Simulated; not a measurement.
# C2H7FOSi: one molecule under many settings

How do the results and run time of C2H7FOSi respond when the settings are drawn wide?

Computed with an electronic-structure code, Gaussian basis. Level: the settings change from run to run.

### 1 The molecule

The geometry comes from an earlier relaxation with PBE0-D4 in a triple-zeta def2 set; it is a stationary point, not always the lowest conformer.

SMILES `CC[SiH](O)F`, 12 atoms, charge 0, spin multiplicity 1.

Atoms are counted from 1 here; the program's logs count them from 0.

Bond lengths: C1–C2 1.528 Å, C1–H6 1.092 Å, C1–H7 1.093 Å, C1–H8 1.093 Å, C2–Si3 1.857 Å, C2–H9 1.097 Å, C2–H10 1.096 Å, Si3–O4 1.636 Å, Si3–F5 1.602 Å, Si3–H11 1.479 Å, O4–H12 0.958 Å. Angles: C2–C1–H6 111.5°, C2–C1–H7 111.5°, C2–C1–H8 111.4°, H6–C1–H7 107.7°, H6–C1–H8 107.4°, H7–C1–H8 107.1°, C1–C2–Si3 113.5°, C1–C2–H9 110.7°, C1–C2–H10 110.6°, Si3–C2–H9 108.5°, Si3–C2–H10 107.7°, H9–C2–H10 105.6°, C2–Si3–O4 113.2°, C2–Si3–F5 107.4°, C2–Si3–H11 113.4°, O4–Si3–F5 109.7°, O4–Si3–H11 105.1°, F5–Si3–H11 107.9° and more.

### 2 wB97X/cc-pVDZ

This run has unrestricted orbitals, finite nuclei.

Input file in.yaml:

```yaml
crystal:
  periodic: [false, false, false]
  atoms:
    - {symbol: C, position_ang: [0.569072, 0.494026, 1.371305]}
    - {symbol: C, position_ang: [0.278007, 0.780787, -0.100722]}
    - {symbol: Si, position_ang: [-0.848752, -0.467175, -0.888984]}
    - {symbol: O, position_ang: [-0.245478, -1.987147, -0.861279]}
    - {symbol: F, position_ang: [-1.086308, -0.007809, -2.404990]}
    - {symbol: H, position_ang: [1.220191, 1.255352, 1.806657]}
    - {symbol: H, position_ang: [1.058538, -0.474086, 1.501029]}
    - {symbol: H, position_ang: [-0.349590, 0.472545, 1.963494]}
    - {symbol: H, position_ang: [1.209139, 0.822070, -0.678654]}
    - {symbol: H, position_ang: [-0.184547, 1.767655, -0.216822]}
    - {symbol: H, position_ang: [-2.169435, -0.564742, -0.231502]}
    - {symbol: H, position_ang: [0.626166, -2.146677, -1.225431]}
basis:
  gaussian: {orbitals: cc-pVDZ, nuclear_model: gaussian}
magnetization: {spin_polarized: true, initial_magnetization: 0}
hamiltonian: {xc: {name: wB97X}}
output: {forces: true}
```

Started as:

```bash
$ dft run in.yaml --threads 4 --pin off --events-out ev --progress --plain --max-ram 10444MiB
```

What it wrote, shortened:

```text
Functional definition: wB97X
  name "wB97X"
  cite "Chai & Head-Gordon, J. Chem. Phys. 128, 084106 (2008) doi:10.1063/1.2834918"
  cite "Becke, J. Chem. Phys. 107, 8554 (1997) doi:10.1063/1.475007"
[...]
  # The coefficients of nought are those of the uniform gas.
[...]
      + exact_x_lr(omega)
[...]
      + integral(e_c_pw_opposite_spin*poly(b97_u_opposite, 1, cos1, cos2, cos3, cos4))
1002 factors; integrals over basis functions are off by at most 1.2e-3 eV
328 factors; integrals over basis functions are off by at most 6.3e-6 eV
[...]
mean field -14831.03082098 eV, -545.0303298372 hartree, gradient 3.2e-5 eV, S^2 0.000000; 0 other end points of the search recorded, 0 dependent functions left out
[...]
reference -14831.03079100 eV, -545.0303287357 hartree; 25, 25 occupied and 84, 84 virtual orbitals, 1002 factors
Total energy: -14831.03079100 eV, -545.0303287357 hartree
Atom 0 at     0.569072     0.494026     1.371305 Å, force    -0.023931     0.054831    -0.170401 eV/Å
Atom 1 at     0.278007     0.780787    -0.100722 Å, force     0.020052    -0.040415     0.113899 eV/Å
Atom 2 at    -0.848752    -0.467175    -0.888984 Å, force    -0.190988     0.446946     1.475959 eV/Å
Atom 3 at    -0.245478    -1.987147    -0.861279 Å, force     0.262616    -1.120695     0.113208 eV/Å
Atom 4 at    -1.086308    -0.007809    -2.404990 Å, force    -0.254929     0.521619    -1.688185 eV/Å
Atom 5 at     1.220191     1.255352     1.806657 Å, force     0.173677     0.196200     0.126676 eV/Å
Atom 6 at     1.058538    -0.474086     1.501029 Å, force     0.131007    -0.282833     0.024080 eV/Å
Atom 7 at    -0.349590     0.472545     1.963494 Å, force    -0.261239    -0.006821     0.164029 eV/Å
Atom 8 at     1.209139     0.822070    -0.678654 Å, force     0.233381     0.012067    -0.143177 eV/Å
Atom 9 at    -0.184547     1.767655    -0.216822 Å, force    -0.117316     0.245079    -0.031808 eV/Å
Atom 10 at    -2.169435    -0.564742    -0.231502 Å, force    -0.154178    -0.015119     0.090904 eV/Å
Atom 11 at     0.626166    -2.146677    -1.225431 Å, force     0.181848    -0.010860    -0.075183 eV/Å
Dipole moment:     0.400684     0.100374     0.205735 e Å
```

Run time: 6 s. Hardware: 4 threads of Arm Neoverse V1, shared host.

Largest force 1.785 eV/Å, dipole 2.22 D, ⟨S²⟩ 0.000.

### 3 HSE06/pcseg-2

Options: relativity set to none.

in.yaml: that of step 2 with these lines changed.

```diff
@@ -16,5 +16,4 @@
 basis:
-  gaussian: {orbitals: cc-pVDZ, nuclear_model: gaussian}
-magnetization: {spin_polarized: true, initial_magnetization: 0}
-hamiltonian: {xc: {name: wB97X}}
+  gaussian: {orbitals: pcseg-2}
+hamiltonian: {xc: {name: HSE06}, pseudopotentials: {relativity: none}}
 output: {forces: true}
```

The command is unchanged.

What it wrote, shortened:

```text
Functional definition: HSE06
  name "HSE06"
  cite "Heyd, Scuseria & Ernzerhof, J. Chem. Phys. 118, 8207 (2003) doi:10.1063/1.1564060"
  cite "Krukau, Vydrov, Izmaylov & Scuseria, J. Chem. Phys. 125, 224106 (2006) doi:10.1063/1.2404663"
  cite "Heyd & Scuseria, J. Chem. Phys. 120, 7274 (2004) doi:10.1063/1.1668634"
  cite "Ernzerhof & Perdew, J. Chem. Phys. 109, 3313 (1998) doi:10.1063/1.476928"
  cite "Perdew, Burke & Ernzerhof, Phys. Rev. Lett. 77, 3865 (1996) doi:10.1103/PhysRevLett.77.3865"
  parent pbe
[...]
  # The whole range is PBE's own exchange, as in plane waves. The composition of these papers is wPBEh.
[...]
1288 factors; their error is unknown
101 factors; integrals over basis functions are off by at most 3.8e-7 eV
[...]
Atom 2 at    -0.848752    -0.467175    -0.888984 Å, force    -0.039966    -0.008101    -0.034049 eV/Å
Atom 3 at    -0.245478    -1.987147    -0.861279 Å, force     0.100252     0.006717    -0.055977 eV/Å
Atom 4 at    -1.086308    -0.007809    -2.404990 Å, force     0.007141    -0.017795     0.039921 eV/Å
Atom 5 at     1.220191     1.255352     1.806657 Å, force    -0.016052    -0.020788    -0.006369 eV/Å
Atom 6 at     1.058538    -0.474086     1.501029 Å, force    -0.007387     0.028350     0.005309 eV/Å
Atom 7 at    -0.349590     0.472545     1.963494 Å, force     0.027130     0.003843    -0.008856 eV/Å
Atom 8 at     1.209139     0.822070    -0.678654 Å, force    -0.016907     0.001068     0.011588 eV/Å
Atom 9 at    -0.184547     1.767655    -0.216822 Å, force     0.011102    -0.020984     0.000236 eV/Å
Atom 10 at    -2.169435    -0.564742    -0.231502 Å, force     0.013158     0.004555    -0.009445 eV/Å
Atom 11 at     0.626166    -2.146677    -1.225431 Å, force    -0.094942     0.003304     0.040588 eV/Å
Dipole moment:     0.393963     0.121483     0.216012 e Å
```

Wall time 4.7 s (4 threads of Arm Neoverse V1, shared host); peak memory 0.72 GiB.

Largest force 0.115 eV/Å, dipole 2.24 D.

### 4 BLYP/cc-pVTZ-DK

Options: D3(BJ) with three-body dispersion, high accuracy.

in.yaml: that of step 3 with these lines changed.

```diff
@@ -16,4 +16,5 @@
 basis:
-  gaussian: {orbitals: pcseg-2}
-hamiltonian: {xc: {name: HSE06}, pseudopotentials: {relativity: none}}
+  gaussian: {orbitals: cc-pVTZ-DK}
+hamiltonian: {xc: {name: BLYP}, dispersion: d3bjatm}
+accuracy: high
 output: {forces: true}
```

Launched as before.

What it wrote, shortened:

```text
Functional definition: BLYP
  name "BLYP"
  cite "Becke, Phys. Rev. A 38, 3098 (1988) doi:10.1103/PhysRevA.38.3098"
  cite "Lee, Yang & Parr, Phys. Rev. B 37, 785 (1988) doi:10.1103/PhysRevB.37.785"
[...]
4517 factors; integrals over basis functions are off by at most 9.8e-9 eV
[...]
mean field -14855.38799028 eV, -545.9254392990 hartree, gradient 1.8e-8 eV, S^2 0.000000; 0 other end points of the search recorded, 0 dependent functions left out
[...]
reference -14855.38805174 eV, -545.9254415578 hartree; 25, 25 occupied and 227, 227 virtual orbitals, 4517 factors
Total energy: -14855.88006846 eV, -545.9435228389 hartree
Relativity: scalar
Atom 0 at     0.569072     0.494026     1.371305 Å, force     0.077737    -0.027823     0.283830 eV/Å
Atom 1 at     0.278007     0.780787    -0.100722 Å, force     0.068788     0.220165    -0.166865 eV/Å
Atom 2 at    -0.848752    -0.467175    -0.888984 Å, force    -0.320391     0.265568     0.679674 eV/Å
Atom 3 at    -0.245478    -1.987147    -0.861279 Å, force    -0.157522    -0.766746     0.235284 eV/Å
Atom 4 at    -1.086308    -0.007809    -2.404990 Å, force    -0.183621     0.320464    -1.026672 eV/Å
Atom 5 at     1.220191     1.255352     1.806657 Å, force     0.089554     0.096732     0.081307 eV/Å
Atom 6 at     1.058538    -0.474086     1.501029 Å, force     0.062738    -0.124064     0.021571 eV/Å
Atom 7 at    -0.349590     0.472545     1.963494 Å, force    -0.115193    -0.004530     0.086299 eV/Å
Atom 8 at     1.209139     0.822070    -0.678654 Å, force     0.116875     0.013231    -0.065498 eV/Å
Atom 9 at    -0.184547     1.767655    -0.216822 Å, force    -0.037945     0.132741    -0.006738 eV/Å
Atom 10 at    -2.169435    -0.564742    -0.231502 Å, force    -0.079762    -0.024935     0.064718 eV/Å
Atom 11 at     0.626166    -2.146677    -1.225431 Å, force     0.478743    -0.100803    -0.186910 eV/Å
Dipole moment:     0.377719     0.090403     0.177662 e Å
```

Wall time 19 s (4 threads of Arm Neoverse V1, shared host); peak memory 1.7 GiB.

Largest force 1.091 eV/Å, dipole 2.05 D.

### 5 wB97X/cc-pVTZ

Options: atoms shaken by 0.15 Å.

Input file in.yaml:

```yaml
crystal:
  periodic: [false, false, false]
  atoms:
    - {symbol: C, position_ang: [0.427680, 0.375271, 1.532626]}
    - {symbol: C, position_ang: [0.199244, 0.514415, -0.208450]}
    - {symbol: Si, position_ang: [-0.942901, -0.487308, -0.886604]}
    - {symbol: O, position_ang: [-0.506358, -2.312230, -1.053817]}
    - {symbol: F, position_ang: [-0.845744, 0.116561, -2.526597]}
    - {symbol: H, position_ang: [0.850059, 1.472218, 2.015065]}
    - {symbol: H, position_ang: [0.913272, -0.569903, 1.523763]}
    - {symbol: H, position_ang: [-0.604802, 0.567240, 1.921032]}
    - {symbol: H, position_ang: [1.205500, 0.813959, -0.752741]}
    - {symbol: H, position_ang: [-0.189405, 1.888542, -0.137223]}
    - {symbol: H, position_ang: [-2.104062, -0.552334, -0.324458]}
    - {symbol: H, position_ang: [0.576704, -2.340410, -1.216715]}
basis:
  gaussian: {orbitals: cc-pVTZ}
hamiltonian: {xc: {name: wB97X}}
output: {forces: true}
```

Same command.

What it wrote, shortened:

```text
Functional definition: wB97X
  name "wB97X"
  cite "Chai & Head-Gordon, J. Chem. Phys. 128, 084106 (2008) doi:10.1063/1.2834918"
  cite "Becke, J. Chem. Phys. 107, 8554 (1997) doi:10.1063/1.475007"
[...]
  # The coefficients of nought are those of the uniform gas.
[...]
      + exact_x_lr(omega)
[...]
      + integral(e_c_pw_opposite_spin*poly(b97_u_opposite, 1, cos1, cos2, cos3, cos4))
1345 factors; their error is unknown
331 factors; integrals over basis functions are off by at most 1.1e-5 eV
[...]
mean field -14829.34266448 eV, -544.9682912300 hartree, gradient 1.9e-5 eV, S^2 0.000000; 0 other end points of the search recorded, 0 dependent functions left out
[...]
reference -14829.34262989 eV, -544.9682899589 hartree; 25, 25 occupied and 227, 227 virtual orbitals, 1345 factors
Total energy: -14829.34262989 eV, -544.9682899589 hartree
[...]
Atom 2 at    -0.942901    -0.487308    -0.886604 Å, force     2.646609    -5.276402    -7.937274 eV/Å
Atom 3 at    -0.506358    -2.312230    -1.053817 Å, force     3.773488     3.770455    -0.009191 eV/Å
Atom 4 at    -0.845744     0.116561    -2.526597 Å, force    -0.827047    -1.184561     2.505714 eV/Å
Atom 5 at     0.850059     1.472218     2.015065 Å, force     0.021444    -3.709388    -1.671095 eV/Å
Atom 6 at     0.913272    -0.569903     1.523763 Å, force     0.463318    -0.479075     1.611680 eV/Å
Atom 7 at    -0.604802     0.567240     1.921032 Å, force     0.708931    -1.583330    -0.107907 eV/Å
Atom 8 at     1.205500     0.813959    -0.752741 Å, force    -2.014979    -1.394389     1.097253 eV/Å
Atom 9 at    -0.189405     1.888542    -0.137223 Å, force     0.434379    -4.474091    -0.788163 eV/Å
Atom 10 at    -2.104062    -0.552334    -0.324458 Å, force    -4.789824    -0.090803     1.934864 eV/Å
Atom 11 at     0.576704    -2.340410    -1.216715 Å, force    -4.532977     0.060145     0.566545 eV/Å
Dipole moment:     0.289752     0.377291     0.595468 e Å
```

It took 9 s on 4 threads of Arm Neoverse V1, shared host; peak memory 0.85 GiB.

Largest force 12.209 eV/Å, dipole 3.66 D.

(Continued in part 2 of 2.)
